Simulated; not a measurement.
# H₅NS₂Si: trial inputs and their diagnosis

Aim: try 3 inputs for H₅NS₂Si as typed, read how each ends, and find what has to change.

The runs use an electronic-structure code, Gaussian basis; the settings change from run to run.

## 1. The molecule

An earlier PBE0-D4 in a triple-zeta def2 set relaxation fixed the geometry.

SMILES `N[SiH2]SS`, 9 atoms, charge 0, spin multiplicity 1.

Atoms are counted from 1 here; the program's logs count them from 0.

Bond lengths: N1–Si2 1.706 Å, N1–H5 1.007 Å, N1–H6 1.007 Å, Si2–S3 2.157 Å, Si2–H7 1.480 Å, Si2–H8 1.485 Å, S3–S4 2.065 Å, S4–H9 1.346 Å. Angles: Si2–N1–H5 121.0°, Si2–N1–H6 119.6°, H5–N1–H6 111.6°, N1–Si2–S3 116.7°, N1–Si2–H7 107.2°, N1–Si2–H8 109.3°, S3–Si2–H7 107.7°, S3–Si2–H8 102.9°, H7–Si2–H8 113.2°, Si2–S3–S4 96.9°, S3–S4–H9 98.1°.

Geometry (Å):

```mol
H5NS2Si
  3D, bonds by distance, orders not assigned

  9  8  0  0  0  0  0  0  0  0999 V2000
   -0.1588    0.8536   -1.1365 N   0  0
    0.6455   -0.5365   -0.5596 Si  0  0
   -0.3073   -1.6109    1.0502 S   0  0
   -0.2369   -0.0877    2.4425 S   0  0
   -1.0443    0.7814   -1.6109 H   0  0
   -0.0808    1.7198   -0.6286 H   0  0
    1.9783   -0.1036   -0.0839 H   0  0
    0.7110   -1.5510   -1.6424 H   0  0
   -1.4181    0.4887    2.1521 H   0  0
  1  2  8  0
  2  3  8  0
  3  4  8  0
  1  5  8  0
  1  6  8  0
  2  7  8  0
  2  8  8  0
  4  9  8  0
M  END
```

## 2. Try 1

in.yaml

```yaml
crystal:
  periodic: [false, false, false]
  atoms:
    - {symbol: N, position_ang: [-0.158807, 0.853599, -1.136510]}
    - {symbol: Si, position_ang: [0.645488, -0.536497, -0.559613]}
    - {symbol: S, position_ang: [-0.307328, -1.610918, 1.050205]}
    - {symbol: S, position_ang: [-0.236895, -0.087666, 2.442470]}
    - {symbol: H, position_ang: [-1.044310, 0.781362, -1.610901]}
    - {symbol: H, position_ang: [-0.080782, 1.719772, -0.628637]}
    - {symbol: H, position_ang: [1.978280, -0.103641, -0.083915]}
    - {symbol: H, position_ang: [0.711047, -1.550975, -1.642353]}
    - {symbol: H, position_ang: [-1.418093, 0.488665, 2.152052]}
basis:
  gaussian: {orbitals: def2-SVPD, nuclear_model: gaussian}
hamiltonian: {xc: {name: HF}}
correlation: {method: mp2, frozen_orbitals: {N: 0}}
```

The run is started by

```sh
> dft run in.yaml --threads 2 --pin off --events-out ev --progress --plain --max-ram 4352MiB
```

Output:

```text
Functional definition: HF
  name "HF"
  cite "Fock, Z. Phys. 61, 126 (1930) doi:10.1007/BF01340294"
  parent pbe
  exchange = exact_x
  correlation = 0
Error: "frozen_orbitals" has no count for Si
```

It took 0.05 s on 2 threads of Arm Neoverse V2, shared host.

Diagnosis: The program refused the input. Frozen orbitals are typed for one element alone, and the program wants a count for each. Fix: leave frozen_orbitals out, or give every element a count that its core really has.

## 3. Try 2

in.yaml

```yaml
crystal:
  periodic: [false, false, false]
  atoms:
    - {symbol: N, position_ang: [-0.158807, 0.853599, -1.136510]}
    - {symbol: D, position_ang: [0.645488, -0.536497, -0.559613]}
    - {symbol: S, position_ang: [-0.307328, -1.610918, 1.050205]}
    - {symbol: S, position_ang: [-0.236895, -0.087666, 2.442470]}
    - {symbol: H, position_ang: [-1.044310, 0.781362, -1.610901]}
    - {symbol: H, position_ang: [-0.080782, 1.719772, -0.628637]}
    - {symbol: H, position_ang: [1.978280, -0.103641, -0.083915]}
    - {symbol: H, position_ang: [0.711047, -1.550975, -1.642353]}
    - {symbol: H, position_ang: [-1.418093, 0.488665, 2.152052]}
basis:
  gaussian: {orbitals: def2-TZVPD}
total_charge: -1
magnetization: {spin_polarized: true, initial_magnetization: 1}
hamiltonian: {xc: {name: r2SCAN0}, dispersion: d4}
output: {forces: true}
```

Launched as before.

Output:

```text
Error: YAML parse error: error: line 5 column 16: `D` is not an element symbol (H … Og, case-exact)
 --> <input>:5:16
  |
3 |   atoms:
4 |     - {symbol: N, position_ang: [-0.158807, 0.853599, -1.136510]}
5 |     - {symbol: D, position_ang: [0.645488, -0.536497, -0.559613]}
  |                ^ `D` is not an element symbol (H … Og, case-exact)
6 |     - {symbol: S, position_ang: [-0.307328, -1.610918, 1.050205]}
7 |     - {symbol: S, position_ang: [-0.236895, -0.087666, 2.442470]}
  |
```

Wall time 0.05 s (2 threads of Arm Neoverse V2, shared host).

**Diagnosis.** The program refused the input. An element symbol is wrong. It also asks for charge -1 and multiplicity 2, another species or state than the molecule above. Cure: correct the symbol, and set charge and spin to those of the species named.

## 4. Try 3

in.yaml

```yaml
crystal:
  periodic: [false, false, false]
  atoms:
    - {symbol: N, position_ang: [-0.158807, 0.853599, -1.136510]}
    - {symbol: Si, position_ang: [0.645488, -0.536497, -0.559613]}
    - {symbol: S, position_ang: [-0.307328, -1.610918, 1.050205]}
    - {symbol: S, position_ang: [-0.236895, -0.087666, 2.442470]}
    - {symbol: H, position_ang: [-1.044310, 0.781362, -1.610901]}
    - {symbol: H, position_ang: [-0.080782, 1.719772, -0.628637]}
    - {symbol: H, position_ang: [1.978280, -0.103641, -0.083915]}
    - {symbol: H, position_ang: [0.711047, -1.550975, -1.642353]}
    - {symbol: H, position_ang: [-1.418093, 0.488665, 2.152052]}
basis:
  gaussian: {orbitals: def2-SVP, fitting: {mean_field: def2-universal-jkfit}}
total_charge: -1
magnetization: {spin_polarized: true, initial_magnetization: 1}
hamiltonian: {xc: {name: HF}}
correlation: {method: mp2, frozen_orbitals: {N: 0}}
output: {forces: true}
```

The command is unchanged.

Output:

```text
Functional definition: HF
  name "HF"
  cite "Fock, Z. Phys. 61, 126 (1930) doi:10.1007/BF01340294"
  parent pbe
  exchange = exact_x
  correlation = 0
Error: "frozen_orbitals" has no count for Si
```

Run time: 0.05 s. Hardware: 2 threads of Arm Neoverse V2, shared host.

**Diagnosis.** Refused before any calculation. Frozen orbitals are typed for one element alone, and the program wants a count for each. It also asks for charge -1 and multiplicity 2, another species or state than the molecule above. Fix: leave frozen_orbitals out, or give every element a count that its core really has, and set charge and spin to those of the species named.

## 5. How the tries ended

```tsv
try	level	ended	cause	time
1	MP2/def2-SVPD	refused	frozen orbitals are typed for one element alone, and the program wants a count for each	0.05 s
2	r2SCAN0/def2-TZVPD	refused	an element symbol is wrong	0.05 s
3	MP2/def2-SVP	refused	frozen orbitals are typed for one element alone, and the program wants a count for each	0.05 s
```

In words: 3 refused. A refusal costs next to no computing time.
